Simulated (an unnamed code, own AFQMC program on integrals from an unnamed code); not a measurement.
**CuSiH₃ (singlet): AFQMC on the coupled-cluster ladder at distance Cu1–Si2 = 5.082 Å, def2-SVP**

Aim: compute CuSiH₃ (singlet) with auxiliary-field quantum Monte Carlo on the same integrals as coupled cluster, and set the energies side by side.

The runs use the unnamed code, Gaussian basis, and an in-house AFQMC program on its integrals; all values are calculated; def2-SVP, frozen cores.

Plan: CCSD(T) on RHF; PBE (unrestricted); CCSDT(Q) on RHF; r2SCAN (unrestricted); PBE0 (unrestricted); B3LYP (unrestricted); wB97M-V (unrestricted); B2PLYP (unrestricted); Phaseless AFQMC, CISD trial on RHF; Phaseless AFQMC, single-determinant trial on RHF; UHF; CCSD(T) on UHF; CCSDT(Q) on UHF; Phaseless AFQMC, single-determinant trial on UHF.

2 further runs of the same task are left out: 2 that didn't finish.

### 1 The geometry

The geometry derives from a PBE0/def2-TZVP stationary point (not a proven minimum). One bond is set to the value named and the two fragments are kept rigid.

5 atoms, charge 0, spin multiplicity 1.

Atoms are counted from 1 here; the program's logs count them from 0.

Bond lengths: Si2–H3 1.492 Å, Si2–H4 1.492 Å, Si2–H5 1.492 Å. Angles: H3–Si2–H4 107.0°, H3–Si2–H5 107.0°, H4–Si2–H5 107.0°.

Geometry (Å):

```mol
CuH3Si
  3D, bonds by distance, orders not assigned

  5  3  0  0  0  0  0  0  0  0999 V2000
   -1.6879    0.0099    0.0115 Cu  0  0
    3.3939   -0.0198   -0.0232 Si  0  0
    3.9419   -1.4079   -0.0221 H   0  0
    3.9622    0.6734    1.1699 H   0  0
    3.9457    0.6651   -1.2286 H   0  0
  2  3  8  0
  2  4  8  0
  2  5  8  0
M  END
```

### 2 CCSD(T) on RHF

in.yaml

```yaml
crystal:
  periodic: [false, false, false]
  atoms:
    - {symbol: Cu, position_ang: [-1.687941, 0.009871, 0.011521]}
    - {symbol: Si, position_ang: [3.393853, -0.019846, -0.023165]}
    - {symbol: H, position_ang: [3.941854, -1.407861, -0.022131]}
    - {symbol: H, position_ang: [3.962161, 0.673418, 1.169857]}
    - {symbol: H, position_ang: [3.945742, 0.665149, -1.228608]}
basis:
  gaussian: {orbitals: def2-SVP}
magnetization: {spin_polarized: false}
correlation: {method: ccsd_t, electrons: outside_noble_gas, hamiltonian_folder: ham}
```

On the command line:

```bash
> dft run in.yaml --threads 1 --pin off --events-out ev --progress --plain --max-ram 15360MiB --backend cuda --devices 0, --max-vram 18GiB
```

Standard output, shortened:

```text
Functional definition: HF
  name "HF"
  cite "Fock, Z. Phys. 61, 126 (1930) doi:10.1007/BF01340294"
  parent pbe
[...]
669 factors; integrals over basis functions are off by at most 1.2e-3 eV
[...]
mean field -52494.77316441 eV, -1929.1473315567 hartree, gradient 2.0e-6 eV, S^2 0.000000; 4 other end points of the search recorded, 0 dependent functions left out; unrestricted orbitals would lower it
determinant -52494.77316441 eV, -1929.1473315567 hartree, with singles and doubles -52506.26996308 eV, -1929.5698311152 hartree
determinant -52493.57363336 eV, -1929.1032496040 hartree, with singles and doubles -52505.50859752 eV, -1929.5418514470 hartree
determinant -52493.28804549 eV, -1929.0927544431 hartree, with singles and doubles -52503.14375601 eV, -1929.4549451242 hartree
[...]
unrestricted determinant -52496.78700758 eV, -1929.2213389283 hartree, S^2 0.9915
14 core orbitals not correlated: weight in the atoms' cores, before any rotation towards them, 1.000 or more for the frozen orbitals, at most 0.000 for the correlated occupied ones
reference -52494.77316441 eV, -1929.1473315567 hartree; 9, 9 occupied and 41, 41 virtual orbitals, 669 factors
second order -11.33013037 eV of doubles, -0.00000000 eV of singles
cycle   1  -10.51861625 eV  change   -1.5e-1 eV  update   1.5e-1
[...]
cycle  16  -11.77575120 eV  change   -4.4e-6 eV  update   2.9e-6
perturbative correction -0.83072832 eV, -0.0305287027 hartree
WARN: these amplitudes may be one of several solutions (largest doubles amplitude 0.66, level shift 3.07 eV)
Total energy: -52507.37964393 eV, -1929.6106111340 hartree
```

Run time: 18 s. Hardware: 1 × NVIDIA H100 80GB HBM3 with 1 thread of AMD EPYC 7R13 (Zen 3), shared host; peak host memory 1.6 GiB.

From the report: correlation -12.6065 eV; T1 0.055; largest double amplitude 0.66. The report flags that the cluster equations may have other roots.

This run also writes the integrals to the folder ham.

### 3 PBE (unrestricted)

Edit in.yaml of step 2 so:

```diff
@@ -10,3 +10,4 @@
   gaussian: {orbitals: def2-SVP}
-magnetization: {spin_polarized: false}
-correlation: {method: ccsd_t, electrons: outside_noble_gas, hamiltonian_folder: ham}
+magnetization: {spin_polarized: true, initial_magnetization: 0}
+hamiltonian: {xc: {name: PBE}}
+output: {orbitals: {seedname: orbitals}}
```

On the command line:

```bash
> dft run in.yaml --threads 1 --pin off --events-out ev --progress --plain --max-ram 5120MiB --backend cpu
```

Standard output, shortened:

```text
Functional definition: PBE
  name "PBE"
  cite "Perdew, Burke & Ernzerhof, Phys. Rev. Lett. 77, 3865 (1996) doi:10.1103/PhysRevLett.77.3865"
  parent pbe
[...]
754 factors; their error is unknown
[...]
mean field -52543.79354653 eV, -1930.9487973726 hartree, gradient 4.8e-6 eV, S^2 0.919707; 17 other end points of the search recorded, 0 dependent functions left out
reference -52543.79360022 eV, -1930.9487993455 hartree; 23, 23 occupied and 41, 41 virtual orbitals, 754 factors
Total energy: -52543.79360022 eV, -1930.9487993455 hartree
```

It took 23 s on 1 thread of AMD EPYC 7R13 (Zen 3), shared host; peak memory 1.6 GiB.

From the report: ⟨S²⟩ of the determinant 0.920 (pure singlet: 0.00). The determinant is far from a pure spin state, so its energy mixes those of several spin states (harmless only where they are near-degenerate, as at dissociation).

### 4 CCSDT(Q) on RHF

Edit in.yaml of step 3 so:

```diff
@@ -10,4 +10,3 @@
   gaussian: {orbitals: def2-SVP}
-magnetization: {spin_polarized: true, initial_magnetization: 0}
-hamiltonian: {xc: {name: PBE}}
-output: {orbitals: {seedname: orbitals}}
+magnetization: {spin_polarized: false}
+correlation: {method: ccsdt_q, electrons: outside_noble_gas}
```

On the command line:

```bash
> dft run in.yaml --threads 1 --pin off --events-out ev --progress --plain --max-ram 15360MiB --backend cuda --devices 0, --max-vram 18GiB
```

Standard output, shortened:

```text
Functional definition: HF
  name "HF"
  cite "Fock, Z. Phys. 61, 126 (1930) doi:10.1007/BF01340294"
  parent pbe
[...]
1075 factors; integrals over basis functions are off by at most 2.5e-7 eV
[...]
mean field -52494.77317289 eV, -1929.1473318685 hartree, gradient 2.7e-6 eV, S^2 0.000000; 4 other end points of the search recorded, 0 dependent functions left out; unrestricted orbitals would lower it
determinant -52494.77317289 eV, -1929.1473318685 hartree, with singles and doubles -52506.26998934 eV, -1929.5698320802 hartree
determinant -52493.57366861 eV, -1929.1032508993 hartree, with singles and doubles -52505.50862685 eV, -1929.5418525247 hartree
determinant -52493.28809101 eV, -1929.0927561161 hartree, with singles and doubles -52503.14375072 eV, -1929.4549449300 hartree
[...]
unrestricted determinant -52496.78705601 eV, -1929.2213407082 hartree, S^2 0.9915
14 core orbitals not correlated: weight in the atoms' cores, before any rotation towards them, 1.000 or more for the frozen orbitals, at most 0.000 for the correlated occupied ones
reference -52494.77317289 eV, -1929.1473318685 hartree; 9, 9 occupied and 41, 41 virtual orbitals, 1075 factors
second order -11.33022006 eV of doubles, -0.00000000 eV of singles
cycle   1  -10.51863427 eV  change   -1.5e-1 eV  update   1.6e-1
[...]
cycle  28  -12.46633346 eV  change    8.9e-8 eV  update   3.8e-7
perturbative correction -0.07636656 eV, -0.0028064191 hartree
WARN: these amplitudes may be one of several solutions (largest doubles amplitude 0.82, level shift 3.07 eV)
Total energy: -52507.31587290 eV, -1929.6082675922 hartree
```

Run time: 24 s. Hardware: 1 × NVIDIA H100 80GB HBM3 with 1 thread of AMD EPYC 7R13 (Zen 3), shared host; peak host memory 1.6 GiB.

From the report: correlation -12.5427 eV; T1 0.065; largest double amplitude 0.82. The report flags that the cluster equations may have other roots.

### 5 r2SCAN (unrestricted)

Edit in.yaml of step 4 so:

```diff
@@ -10,3 +10,3 @@
   gaussian: {orbitals: def2-SVP}
-magnetization: {spin_polarized: false}
-correlation: {method: ccsdt_q, electrons: outside_noble_gas}
+magnetization: {spin_polarized: true, initial_magnetization: 0}
+hamiltonian: {xc: {name: r2SCAN}}
```

On the command line:

```bash
> dft run in.yaml --threads 1 --pin off --events-out ev --progress --plain --max-ram 5120MiB --backend cpu
```

Standard output, shortened:

```text
Functional definition: r2SCAN
  name "r2SCAN"
  cite "Furness, Kaplan, Ning, Perdew & Sun, J. Phys. Chem. Lett. 11, 8208 (2020) doi:10.1021/acs.jpclett.0c02405"
  cite "Furness, Kaplan, Ning, Perdew & Sun, J. Phys. Chem. Lett. 11, 9248 (2020) doi:10.1021/acs.jpclett.0c03077"
  parent r2scan
[...]
754 factors; their error is unknown
[...]
mean field -52553.69159319 eV, -1931.3125438780 hartree, gradient 5.8e-6 eV, S^2 0.959333; 15 other end points of the search recorded, 0 dependent functions left out
reference -52553.69162051 eV, -1931.3125448823 hartree; 23, 23 occupied and 41, 41 virtual orbitals, 754 factors
Total energy: -52553.69162051 eV, -1931.3125448823 hartree
```

It took 26 s on 1 thread of AMD EPYC 7R13 (Zen 3), shared host; peak memory 1.6 GiB.

From the report: ⟨S²⟩ of the determinant 0.959 (pure singlet: 0.00). The determinant is far from a pure spin state, so its energy mixes those of several spin states (harmless only where they are near-degenerate, as at dissociation).

### 6 PBE0 (unrestricted)

Edit in.yaml of step 5 so:

```diff
@@ -11,2 +11,3 @@
 magnetization: {spin_polarized: true, initial_magnetization: 0}
-hamiltonian: {xc: {name: r2SCAN}}
+hamiltonian: {xc: {name: PBE0}}
+output: {orbitals: {seedname: orbitals}}
```

The command is unchanged.

Standard output, shortened:

```text
Functional definition: PBE0
  name "PBE0"
  cite "Adamo & Barone, J. Chem. Phys. 110, 6158 (1999) doi:10.1063/1.478522"
  cite "Perdew, Burke & Ernzerhof, Phys. Rev. Lett. 77, 3865 (1996) doi:10.1103/PhysRevLett.77.3865"
  parent pbe
[...]
669 factors; integrals over basis functions are off by at most 1.2e-3 eV
[...]
mean field -52545.06807237 eV, -1930.9956353334 hartree, gradient 1.7e-5 eV, S^2 0.963936; 11 other end points of the search recorded, 0 dependent functions left out
reference -52545.06811190 eV, -1930.9956367861 hartree; 23, 23 occupied and 41, 41 virtual orbitals, 669 factors
Total energy: -52545.06811190 eV, -1930.9956367861 hartree
```

It took 7.5 s on 1 thread of AMD EPYC 7R13 (Zen 3), shared host; peak memory 1.6 GiB.

From the report: ⟨S²⟩ of the determinant 0.964 (pure singlet: 0.00). The determinant is far from a pure spin state, so its energy mixes those of several spin states (harmless only where they are near-degenerate, as at dissociation).

### 7 B3LYP (unrestricted)

Edit in.yaml of step 6 so:

```diff
@@ -11,3 +11,2 @@
 magnetization: {spin_polarized: true, initial_magnetization: 0}
-hamiltonian: {xc: {name: PBE0}}
-output: {orbitals: {seedname: orbitals}}
+hamiltonian: {xc: {name: B3LYP}}
```

The command is unchanged.

Standard output, shortened:

```text
Functional definition: B3LYP
  name "B3LYP"
  cite "Stephens, Devlin, Chabalowski & Frisch, J. Phys. Chem. 98, 11623 (1994) doi:10.1021/j100096a001"
  cite "Becke, Phys. Rev. A 38, 3098 (1988) doi:10.1103/PhysRevA.38.3098"
  cite "Lee, Yang & Parr, Phys. Rev. B 37, 785 (1988) doi:10.1103/PhysRevB.37.785"
  cite "Vosko, Wilk & Nusair, Can. J. Phys. 58, 1200 (1980) doi:10.1139/p80-159"
[...]
669 factors; integrals over basis functions are off by at most 1.2e-3 eV
[...]
mean field -52557.17506903 eV, -1931.4405592539 hartree, gradient 7.4e-6 eV, S^2 0.947872; 9 other end points of the search recorded, 0 dependent functions left out
reference -52557.17534100 eV, -1931.4405692488 hartree; 23, 23 occupied and 41, 41 virtual orbitals, 669 factors
Total energy: -52557.17534100 eV, -1931.4405692488 hartree
```

Run time: 7.5 s. Hardware: 1 thread of AMD EPYC 7R13 (Zen 3), shared host; peak memory 1.6 GiB.

From the report: ⟨S²⟩ of the determinant 0.948 (pure singlet: 0.00). The determinant is far from a pure spin state, so its energy mixes those of several spin states (harmless only where they are near-degenerate, as at dissociation).

### 8 wB97M-V (unrestricted)

Edit in.yaml of step 7 so:

```diff
@@ -11,2 +11,3 @@
 magnetization: {spin_polarized: true, initial_magnetization: 0}
-hamiltonian: {xc: {name: B3LYP}}
+hamiltonian: {xc: {name: wB97M-V}}
+output: {orbitals: {seedname: orbitals}}
```

Same command.

Standard output, shortened:

```text
Functional definition: wB97M-V
  name "wB97M-V"
  cite "Mardirossian & Head-Gordon, J. Chem. Phys. 144, 214110 (2016) doi:10.1063/1.4952647"
  cite "Becke, J. Chem. Phys. 107, 8554 (1997) doi:10.1063/1.475007"
  cite "Vydrov & Van Voorhis, J. Chem. Phys. 133, 244103 (2010) doi:10.1063/1.3521275"
  # Of w^i u^j: cxij and so on, Table III.
[...]
  gx(w, u) = 1 - cx + cx01*u + cx10*w
  gss(w, u) = css00 + css04*u^4 + css10*w + css20*w^2 + css43*w^4*u^3
  gos(w, u) = cos00 + cos10*w + (cos20 + cos21*u)*w^2 + (cos60 + cos61*u)*w^6
[...]
      + integral(e_c_pw_mod_opposite_spin*gos(b97_w_opposite, b97_u_opposite)) + vv10(b, c)
669 factors; integrals over basis functions are off by at most 1.2e-3 eV
186 factors; integrals over basis functions are off by at most 1.2e-4 eV
[...]
mean field -52551.46141250 eV, -1931.2305862493 hartree, gradient 1.8e-5 eV, S^2 0.979634; 11 other end points of the search recorded, 0 dependent functions left out
reference -52551.46146536 eV, -1931.2305881922 hartree; 23, 23 occupied and 41, 41 virtual orbitals, 669 factors
Total energy: -52551.46146536 eV, -1931.2305881922 hartree
```

Wall time 40 s (1 thread of AMD EPYC 7R13 (Zen 3), shared host); peak memory 1.6 GiB.

From the report: ⟨S²⟩ of the determinant 0.980 (pure singlet: 0.00). The determinant is far from a pure spin state, so its energy mixes those of several spin states (harmless only where they are near-degenerate, as at dissociation).

### 9 B2PLYP (unrestricted)

Edit in.yaml of step 8 so:

```diff
@@ -11,3 +11,3 @@
 magnetization: {spin_polarized: true, initial_magnetization: 0}
-hamiltonian: {xc: {name: wB97M-V}}
-output: {orbitals: {seedname: orbitals}}
+hamiltonian: {xc: {name: B2PLYP}}
+correlation: {electrons: outside_noble_gas}
```

Same command.

Standard output, shortened:

```text
Functional definition: B2PLYP
  name "B2PLYP"
  cite "Grimme, J. Chem. Phys. 124, 034108 (2006) doi:10.1063/1.2148954"
  cite "Becke, Phys. Rev. A 38, 3098 (1988) doi:10.1103/PhysRevA.38.3098"
  cite "Lee, Yang & Parr, Phys. Rev. B 37, 785 (1988) doi:10.1103/PhysRevB.37.785"
[...]
669 factors; integrals over basis functions are off by at most 1.2e-3 eV
[...]
mean field -52539.06885571 eV, -1930.7751681873 hartree, gradient 2.2e-6 eV, S^2 0.979653; 7 other end points of the search recorded, 0 dependent functions left out
14 core orbitals not correlated: weight in the atoms' cores, before any rotation towards them, 1.000 or more for the frozen orbitals, at most 0.000 for the correlated occupied ones
reference -52539.06902581 eV, -1930.7751744386 hartree; 9, 9 occupied and 41, 41 virtual orbitals, 669 factors
second order -12.34113321 eV of doubles, -0.00000000 eV of singles
Total energy: -52542.40113178 eV, -1930.8976270742 hartree
```

It took 16 s on 1 thread of AMD EPYC 7R13 (Zen 3), shared host; peak memory 1.6 GiB.

From the report: ⟨S²⟩ of the determinant 0.980 (pure singlet: 0.00). The determinant is far from a pure spin state, so its energy mixes those of several spin states (harmless only where they are near-degenerate, as at dissociation).

### 10 Phaseless AFQMC, CISD trial on RHF

It reads the integrals that the CCSD(T) run on this determinant wrote.

On the command line:

```bash
> afqmc ham --method phaseless --trial cisd --walkers 4000 --populations 20 --least-time 60 --time-step 0.005 --steps-per-block 50 --equilibration-blocks 40 --max-blocks 4000 --target-error 0.00051 --factor-cut 1e-05 --seed 3918 --release-times 0.24,0.5,1 --release-step 0.02 --release-every 4 --taylor-order 6
```

Standard output:

```text
orbitals 50  electrons 9 9  factors 391 of 669
reference energy -1929.14733156 Eh
CCSD correlation -0.43275067 Eh in 16 cycles, weight of the determinant in the CISD state 0.6087
energy of the start -1929.580090 Eh
 block  time / (1/Eh)  mean weight  energy / Eh
     1     0.250  1.0000  -1929.573854
     2     0.500  1.0001  -1929.578061
     3     0.750  1.0002  -1929.581198
     4     1.000  0.9999  -1929.585308
     5     1.250  0.9995  -1929.586398
     6     1.500  0.9992  -1929.588286
     7     1.750  0.9994  -1929.590016
     8     2.000  1.0001  -1929.589041
     9     2.250  1.0001  -1929.589695
    10     2.500  0.9995  -1929.591627
    15     3.750  1.0000  -1929.597169
    22     5.500  0.9999  -1929.598133
    29     7.250  1.0002  -1929.601994
    36     9.000  1.0000  -1929.600273
    43    10.750  1.0004  -1929.603245
    50    12.500  1.0002  -1929.603341
    57    14.250  1.0001  -1929.601888
    64    16.000  1.0000  -1929.597648
    71    17.750  0.9997  -1929.593136
    78    19.500  0.9995  -1929.597379
    85    21.250  0.9990  -1929.597176
    92    23.000  0.9988  -1929.595202
    99    24.750  1.0005  -1929.592075
   106    26.500  1.0004  -1929.593132
   113    28.250  1.0004  -1929.588528
   120    30.000  0.9997  -1929.586085
   127    31.750  1.0001  -1929.592642
   134    33.500  0.9997  -1929.585768
   141    35.250  1.0000  -1929.584382
   148    37.000  0.9998  -1929.589792
   155    38.750  1.0000  -1929.592656
   162    40.500  1.0001  -1929.589785
   169    42.250  0.9999  -1929.590584
   176    44.000  1.0004  -1929.585835
   183    45.750  1.0000  -1929.587218
   190    47.500  1.0000  -1929.594346
   197    49.250  1.0005  -1929.587986
   204    51.000  1.0005  -1929.589535
   211    52.750  1.0008  -1929.588120
   218    54.500  0.9998  -1929.589230
   225    56.250  0.9995  -1929.591406
   232    58.000  0.9991  -1929.588383
   239    59.750  1.0007  -1929.591392
   246    61.500  0.9993  -1929.588143
   253    63.250  1.0002  -1929.586598
   260    65.000  0.9995  -1929.590265
   267    66.750  0.9998  -1929.587206
   274    68.500  0.9991  -1929.591382
error from the spread of 20 populations
released: time / (1/Eh)  energy / Eh  error  mean overlap
  0.24  -1929.591918  0.000337  1.0006
  0.50  -1929.592172  0.000745  1.0000
  1.00  -1929.593829  0.001303  0.9990
energy -1929.591869 +/- 0.000342 Eh
```

Energy -52506.8696 ± 0.0093 eV. The run doesn't count as converged. Caveats: constraint bias not in the error; halves of the run differ; other roots.

### 11 Phaseless AFQMC, single-determinant trial on RHF

It reads the integrals that the CCSD(T) run on this determinant wrote.

On the command line:

```bash
> afqmc ham --method phaseless --trial hf --walkers 4000 --populations 20 --least-time 40 --time-step 0.005 --steps-per-block 20 --equilibration-blocks 160 --max-blocks 4000 --target-error 0.00255 --factor-cut 1e-05 --seed 1956 --taylor-order 6
```

Standard output:

```text
orbitals 50  electrons 9 9  factors 391 of 669
reference energy -1929.14733156 Eh
CCSD correlation -0.43275067 Eh in 16 cycles, weight of the determinant in the CISD state 0.6087
energy of the start -1929.147332 Eh
 block  time / (1/Eh)  mean weight  energy / Eh
     1     0.100  1.0028  -1929.293979
     2     0.200  1.0034  -1929.368655
     3     0.300  1.0032  -1929.409400
     4     0.400  1.0031  -1929.434314
     5     0.500  1.0018  -1929.462490
     6     0.600  1.0019  -1929.481880
     7     0.700  1.0012  -1929.489239
     8     0.800  1.0008  -1929.499441
     9     0.900  1.0011  -1929.515398
    10     1.000  1.0009  -1929.513303
    13     1.300  1.0002  -1929.530274
    19     1.900  0.9996  -1929.550240
    25     2.500  1.0001  -1929.555867
    31     3.100  0.9996  -1929.561370
    37     3.700  1.0002  -1929.559850
    43     4.300  1.0004  -1929.562330
    49     4.900  0.9999  -1929.557929
    55     5.500  1.0003  -1929.561249
    61     6.100  1.0003  -1929.569482
    67     6.700  0.9999  -1929.574583
    73     7.300  0.9997  -1929.581192
    79     7.900  0.9997  -1929.580576
    85     8.500  1.0002  -1929.587958
    91     9.100  1.0000  -1929.576075
    97     9.700  0.9995  -1929.580046
   103    10.300  1.0002  -1929.583366
   109    10.900  1.0001  -1929.581653
   115    11.500  0.9995  -1929.582996
   121    12.100  0.9997  -1929.581559
   127    12.700  1.0002  -1929.581391
   133    13.300  0.9999  -1929.578496
   139    13.900  1.0002  -1929.589933
   145    14.500  0.9999  -1929.581931
   151    15.100  1.0000  -1929.589832
   157    15.700  1.0002  -1929.570544
   163    16.300  1.0001  -1929.585830
   169    16.900  1.0000  -1929.581847
   175    17.500  0.9995  -1929.578076
   181    18.100  1.0001  -1929.571849
   187    18.700  1.0001  -1929.585771
   193    19.300  1.0003  -1929.581673
   199    19.900  0.9999  -1929.580299
   205    20.500  0.9997  -1929.584486
   211    21.100  1.0000  -1929.571844
   217    21.700  1.0000  -1929.569349
   223    22.300  0.9998  -1929.575183
   229    22.900  0.9998  -1929.579612
   235    23.500  0.9997  -1929.578931
error from the spread of 20 populations
energy -1929.577945 +/- 0.001555 Eh
```

Energy -52506.4908 ± 0.0423 eV. Caveats: constraint bias not in the error; other roots.

### 12 UHF

Edit in.yaml of step 9 so:

```diff
@@ -11,3 +11,3 @@
 magnetization: {spin_polarized: true, initial_magnetization: 0}
-hamiltonian: {xc: {name: B2PLYP}}
-correlation: {electrons: outside_noble_gas}
+hamiltonian: {xc: hf}
+output: {orbitals: {seedname: orbitals}}
```

On the command line:

```bash
> dft run in.yaml --threads 1 --pin off --events-out ev --progress --plain --max-ram 15360MiB --backend cuda --devices 0, --max-vram 18GiB
```

Standard output, shortened:

```text
Functional definition: HF
  name "HF"
  cite "Fock, Z. Phys. 61, 126 (1930) doi:10.1007/BF01340294"
  parent pbe
[...]
669 factors; integrals over basis functions are off by at most 1.2e-3 eV
[...]
mean field -52496.78700758 eV, -1929.2213389283 hartree, gradient 1.5e-5 eV, S^2 0.991483; 8 other end points of the search recorded, 0 dependent functions left out
reference -52496.78700758 eV, -1929.2213389283 hartree; 23, 23 occupied and 41, 41 virtual orbitals, 669 factors
Total energy: -52496.78700758 eV, -1929.2213389283 hartree
```

Run time: 2.4 s. Hardware: 1 × NVIDIA H100 80GB HBM3 with 1 thread of AMD EPYC 7R13 (Zen 3), shared host; peak host memory 1.6 GiB.

From the report: ⟨S²⟩ of the determinant 0.991 (pure singlet: 0.00). The determinant is far from a pure spin state, so its energy mixes those of several spin states (harmless only where they are near-degenerate, as at dissociation).

(Part 1 of 2 ends here.)
